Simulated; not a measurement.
# CaPd2Ge2 (I4/mmm): local probes and further properties

Aim: for CaPd2Ge2 (I4/mmm) in the cell below, make these runs: field gradients and densities at the nuclei; the cell as listed in the source, atoms relaxed.

Method: DFT r²SCAN, scalar-relativistic, plane waves, PAW.

### Step 1. The starting structure

Symmetry: I4/mmm, No. 139, tetragonal system. Conventional cell: a = 4.294 Å, b = 4.294 Å, c = 10.166 Å, α = 90.00°, β = 90.00°, γ = 90.00°. Ca (site symmetry 4/mmm) is surrounded by 8 Ge at 3.28 Å and 8 Pd at 3.33 Å. Ge (site symmetry 4mm) has 4 Pd at 2.50 Å and 1 Ge at 2.51 Å as nearest neighbours. Around Pd (site symmetry -4m2) lie 4 Ge at 2.50 Å.

As a file:

```xyz
5
Lattice="-2.1468 2.1468 5.0828 2.1468 -2.1468 5.0828 2.1468 2.1468 -5.0828" Properties=species:S:1:pos:R:3 pbc="T T T"
Ca    0.0000    0.0000    0.0000
Ge    0.0000    0.0000    3.8287
Ge    0.0000    0.0000    6.3370
Pd    0.0000    2.1468    2.5414
Pd    2.1468    0.0000    2.5414
```

An earlier run at r²SCAN left this cell at 18.740 Å³/atom and 0.00 GPa (14×14×14 mesh).

### Step 2. Field gradients and densities at the nuclei

Contents of input.yaml:

```yaml
crystal:
  lattice:
    - [-2.1467595026, 2.1467595026, 5.0828471432]
    - [2.1467595026, -2.1467595026, 5.0828471432]
    - [2.1467595026, 2.1467595026, -5.0828471432]
  atoms:
    - { symbol: Ca, position: [0.0, 0.0, 0.0] }
    - { symbol: Ge, position: [0.3766309531, 0.3766309531, 0.0] }
    - { symbol: Ge, position: [0.6233690469, 0.6233690469, 0.0] }
    - { symbol: Pd, position: [0.75, 0.25, 0.5] }
    - { symbol: Pd, position: [0.25, 0.75, 0.5] }
basis:
  ecutwfc: 500
  ecutrho_ratio: 4
kpoints:
  mp_grid: { grid: [14, 14, 14] }
hamiltonian:
  xc: r2scan
scf:
  occupations: { method: gaussian, width: 0.05 }
output:
  forces: true
  stress: true
  eigenvalues: true
  efg:
    contact_densities: true
    quadrupole_moments_barn: { Pd: 0.66, Ca: -0.0408, Ge: -0.196 }
```

Run with:

```sh
dft run input.yaml --threads 2 --pin off --max-ram 5120MiB --backend cpu --events-out ev --progress --plain --runs-dir out
```

Output:

```text
Warning: RAYON_NUM_THREADS=2 ignored (pool sized by the plan → 2); use --threads N
Pd: output.efg is read without spin–orbit coupling, which moves field gradients at and beside such atoms by some per cent and up to a factor of two; PAW files take it under magnetization.noncollinear and magnetization.spin_orbit
Engine: dft, aarch64-unknown-linux-gnu
Pseudopotentials: kind: paw
Pseudopotential: Ca, paw, valence charge 10, recommended cutoff 500 eV (meta_gga), Ca.paw
Pseudopotential: Ge, paw, valence charge 14, recommended cutoff 500 eV (meta_gga), Ge.paw
Pseudopotential: Pd, paw, valence charge 18, recommended cutoff 500 eV (meta_gga), Pd.paw
Functional definition: r2SCAN
  parameter k0 = 0.174
  parameter k1 = 0.065
  parameter a1 = 4.9479
  exchange = r2scan_x(k0 = k0, k1 = k1, a1 = a1)
  correlation = r2scan_c
Crystal: 5 atoms, lattice volume = 93.699 Å³
Basis set: ecut = 500 eV, 2371 PW (Γ), exchange–correlation on 180×180×180 points (64 copies of the dense FFT grid, shifted against one another)
Bands: 45, of which v1, the nominal top of the filled ones, is band 37 counted from 1 (36 counted from 0)
Symmetry: 16 space group operations
Space group: I4/mmm (ITA 139), of the structure as read, at distance tolerance 4.5e-5 Å
k-points: 244 of 2744
Non-local potential: Ca, projectors of the file, l = 0: 3, l = 1: 2, l = 2: 2
Non-local potential: Ge, projectors of the file, l = 0: 2, l = 1: 2, l = 2: 3, l = 3: 1
Non-local potential: Pd, projectors of the file, l = 0: 2, l = 1: 2, l = 2: 2, l = 3: 1
PAW form: soft (Blöchl's): semilocal exchange-correlation on the pseudo side does not see the compensation charge
PAW frozen core: Ca, regenerated for the run's functional (the file was generated under x = pbe(κ = 0.804, μ = 0.2195149727645171), c = pbe(β = 0.06672455060314922))
PAW frozen core: Ge, regenerated for the run's functional (the file was generated under x = pbe(κ = 0.804, μ = 0.2195149727645171), c = pbe(β = 0.06672455060314922))
PAW frozen core: Pd, regenerated for the run's functional (the file was generated under x = pbe(κ = 0.804, μ = 0.2195149727645171), c = pbe(β = 0.06672455060314922))
PAW one-centre angular grid: Ca, 302 points (default); XC on 160 Gauss nodes
PAW one-centre angular grid: Ge, 590 points (default); XC on 160 Gauss nodes
PAW one-centre angular grid: Pd, 590 points (default); XC on 160 Gauss nodes
Initial density: superposition of atomic densities (neutral atoms: chi_scale 0, normalization atom), corrected by the library's trained network
Initial wavefunctions: pseudopotential atomic-orbital guess
Functional: x = r2scan, c = r2scan; τ floored in thin density (d = 2e-4 eV/Å³)
SCF iter   1: F=—  HF=-24402.590593 eV  |F-HF|=—  |Δ(HF+E_count)|=         —  Δρ=1.08e-2  dr2=1.25e-1  dr2_τ=2.41e-2  ethr=1.77e-3  ⟨swp⟩=7.0  Hψ=44607  notcnv=0  defer=74
preconditioner: auto → Kerker (q_TF=auto, 2.623 Å⁻¹)  [metal: Δε(μ)=0.003 eV  Ē_g=17.448 eV  σ=0.050 eV  W_gap=0.03  n_scr=32 (ndim 8)  ℏωp=28.7 eV  f_vac=0.000  D(μ)=1.74/eV (n_scr^D=10)]
SCF iter   2: F=—  HF=-24402.651894 eV  |F-HF|=—  |Δ(HF+E_count)|=   6.13e-2  Δρ=5.19e-3  dr2=2.43e-2  dr2_τ=1.63e-3  ethr=1.69e-4  ⟨swp⟩=3.2  Hψ=21290  notcnv=0  defer=499
SCF iter   3: F=—  HF=-24402.648963 eV  |F-HF|=—  |Δ(HF+E_count)|=   2.93e-3  Δρ=2.32e-3  dr2=1.05e-2  dr2_τ=1.79e-4  ethr=3.29e-5  ⟨swp⟩=2.0  Hψ=12013  notcnv=0  defer=499
SCF iter   4: F=—  HF=-24402.646869 eV  |F-HF|=—  |Δ(HF+E_count)|=   2.09e-3  Δρ=8.20e-4  dr2=1.16e-3  dr2_τ=5.28e-5  ethr=1.42e-5  ⟨swp⟩=2.1  Hψ=14615  notcnv=0  defer=499
SCF iter   5: F=—  HF=-24402.646794 eV  |F-HF|=—  |Δ(HF+E_count)|=   7.46e-5  Δρ=4.30e-4  dr2=2.20e-4  dr2_τ=1.57e-5  ethr=1.57e-6  ⟨swp⟩=2.0  Hψ=17317  notcnv=0  defer=499
SCF iter   6: F=—  HF=-24402.646690 eV  |F-HF|=—  |Δ(HF+E_count)|=   1.04e-4  Δρ=1.14e-4  dr2=1.34e-5  dr2_τ=5.67e-7  ethr=2.97e-7  ⟨swp⟩=2.0  Hψ=17317  notcnv=0  defer=499
SCF iter   7: F=—  HF=-24402.646696 eV  |F-HF|=—  |Δ(HF+E_count)|=   5.51e-6  Δρ=4.14e-5  dr2=1.72e-6  dr2_τ=4.68e-8  ethr=1.81e-8  ⟨swp⟩=2.0  Hψ=18047  notcnv=0  defer=499
SCF iter   8: F=—  HF=-24402.646696 eV  |F-HF|=—  |Δ(HF+E_count)|=   5.81e-7  Δρ=1.27e-5  dr2=1.85e-7  dr2_τ=6.77e-9  ethr=2.33e-9  ⟨swp⟩=2.0  Hψ=14389  notcnv=0  defer=499
SCF iter   9: F=-24402.646696 eV  HF=-24402.646696 eV  |F-HF|=9.79e-10  |Δ(HF+E_count)|=   5.39e-8  Δρ=2.38e-6  dr2=7.30e-9  dr2_τ=1.29e-10  ethr=1.35e-10  ⟨swp⟩=9.3  Hψ=44895  notcnv=0
SCF 1 converged in 9 iterations: F = -24402.646696 eV  dr2 = 7.30e-9
SCF converged after 9 iterations
Free energy (F): -24402.646696 eV
Harris-Foulkes:  -24402.646696 eV  (|F-HF|=9.79e-10)
Internal energy: -24402.644578 eV  (E = F + TS)
E sigma→0 (E₀):  -24402.645637 eV
Entropy (-TS):   -0.002119 eV (-0.424 meV/atom)
Fermi energy:    13.137676 eV
--- Per-component energies (eV) ---
  E_band       = -853.840688
  E_kinetic    = 1532.663172
  E_local      = -10309.536903  (includes V_loc(G=0)·N_el)
  E_nonlocal   = 1336.597843
  E_hartree    = 4369.414959
  E_xc         = -597.633997
  E_vxc        = -799.509039  (∫ρ·V_xc dr)
  E_paw        = -12476.054523  (= ΣΔE_a)
  E_vpaw       = -1407.686539  (= ΣTr[D̂ρ^β])
  E_aug_tail   = 0.000240  (compensation charges beyond the density's cutoff)
  E_vtau       = 54.797968  (kinetic-family band-sum trace: ∫τ·v_τ [+ j·A + Jᵃ·Aᵃ] dr)
  E_ewald      = -8254.798998
  E_core_change = -3.296370  (= ΣΔE_core)
  E_smearing   = -0.002119  (= −TS)
  E_closure    = -0.000000  (closes the sum)
  Σ components = -24402.646696   (vs F -24402.646696, Δ=0.00e0)
--- Forces (eV/Å), atoms counted from 1 ---
  atom   1  Ca     0.00000000     0.00000000     0.00000000
  atom   2  Ge     0.00000000     0.00000000    -0.00064914
  atom   3  Ge     0.00000000     0.00000000     0.00064914
  atom   4  Pd     0.00000000    -0.00000000     0.00000000
  atom   5  Pd    -0.00000000     0.00000000     0.00000000
  max |Σ_I F_I| component: 6.94e-18 eV/Å
--- Stress (GPa, compression-positive) ---
        0.002858       0.000000      -0.000000
        0.000000       0.002858      -0.000000
       -0.000000      -0.000000       0.001921
  P = ⅓ Tr σ = 0.0025 GPa (0.025 kbar)
--- PAW observables at the nuclei: V_zz in 10²¹ V/m², potentials from the cell's mean, atoms counted from 1 ---
  atom   1  Ca V_zz =    -0.561086   η = 0.0000   by run symmetry: allowed   C_q = +0.5535 MHz
            electrostatic potential = -2219.000865 V   contact ρ = 41203.624945 e/Å³
  atom   2  Ge V_zz =    +4.027399   η = 0.0000   by run symmetry: allowed   C_q = -19.0869 MHz
            electrostatic potential = -4326.916736 V   contact ρ = 210066.418400 e/Å³
  atom   3  Ge V_zz =    +4.027399   η = 0.0000   by run symmetry: allowed   C_q = -19.0869 MHz
            electrostatic potential = -4326.916736 V   contact ρ = 210066.418400 e/Å³
  atom   4  Pd V_zz =    +1.930811   η = 0.0000   by run symmetry: allowed   C_q = +30.8133 MHz
            electrostatic potential = -7247.625024 V   contact ρ = 865070.923536 e/Å³
  atom   5  Pd V_zz =    +1.930811   η = 0.0000   by run symmetry: allowed   C_q = +30.8133 MHz
            electrostatic potential = -7247.625024 V   contact ρ = 865070.923536 e/Å³
--- Band table (eV; the first three rows and the last of 244) ---
  k-point 0: bands = ["-74.1524", "-74.1420", "-39.1003", "-39.1003", "-39.0451", "-39.0295", "-39.0262", "-39.0262", "-29.7103", "-12.0792", "-12.0047", "-12.0047", "-11.9444", "-11.9376", "-11.9320", "-11.9247", "-11.9247", "-11.9164", "-11.8761", "-9.8470", "-9.8470", "-9.8317", "1.6800", "4.6846", "7.1988", "8.2240", "8.2240", "8.4826", "9.7647", "9.8900", "9.8900", "10.3156", "10.6963", "11.0401", "11.5808", "12.4881", "12.4881", "14.4141", "14.9439", "14.9439", "16.7455", "17.1063", "17.8303", "18.0905", "18.3265"]
  k-point 1: bands = ["-74.1521", "-74.1423", "-39.1007", "-39.0963", "-39.0447", "-39.0303", "-39.0299", "-39.0258", "-29.7101", "-12.0792", "-12.0049", "-12.0049", "-11.9444", "-11.9374", "-11.9322", "-11.9249", "-11.9248", "-11.9165", "-11.8760", "-9.8488", "-9.8483", "-9.8315", "1.7432", "4.6996", "7.2673", "8.1388", "8.2700", "8.5552", "9.4726", "9.8713", "10.2346", "10.2888", "10.6366", "11.0081", "11.2461", "12.4205", "12.5848", "13.9189", "14.5786", "15.5302", "16.9381", "17.4504", "17.8496", "17.9386", "18.3243"]
  k-point 2: bands = ["-74.1514", "-74.1430", "-39.1020", "-39.0851", "-39.0436", "-39.0419", "-39.0310", "-39.0248", "-29.7097", "-12.0792", "-12.0056", "-12.0054", "-11.9442", "-11.9368", "-11.9324", "-11.9257", "-11.9249", "-11.9170", "-11.8755", "-9.8538", "-9.8520", "-9.8308", "1.9211", "4.7415", "7.4332", "7.9955", "8.4033", "8.7151", "9.2084", "9.7507", "10.2181", "10.4789", "10.6419", "10.6497", "10.8973", "12.2297", "12.6709", "13.3188", "14.0359", "16.3628", "17.0701", "17.4429", "17.7645", "18.5329", "18.8282"]
  k-point 243: bands = ["-74.1524", "-74.1420", "-39.1003", "-39.1003", "-39.0452", "-39.0295", "-39.0262", "-39.0262", "-29.7100", "-12.0799", "-12.0063", "-12.0063", "-11.9483", "-11.9338", "-11.9268", "-11.9230", "-11.9230", "-11.9216", "-11.8747", "-9.8466", "-9.8466", "-9.8385", "2.5900", "3.2323", "7.3394", "8.3955", "8.3955", "8.4972", "9.1084", "9.6379", "9.6379", "9.9763", "10.6972", "11.5808", "11.9894", "11.9894", "14.2919", "14.9688", "16.2198", "16.5540", "16.9554", "17.0249", "17.0249", "17.6125", "18.2773"]
```

It took 59 s on 2 threads of Arm Neoverse V2, shared host; peak memory 1.4 GiB.

This gives: volume 18.740 Å³/atom, pressure 0.00 GPa, a metal on this mesh.

```tsv
site	Vzz (10²¹ V/m²)	η	isotope	CQ (MHz)
Ca1	-0.561	0.00	43Ca	0.55
Ge2	4.027	0.00	73Ge	-19.09
Ge3	4.027	0.00	73Ge	-19.09
Pd4	1.931	0.00	105Pd	30.81
Pd5	1.931	0.00	105Pd	30.81
```

(Part 1 of 2 ends here.)
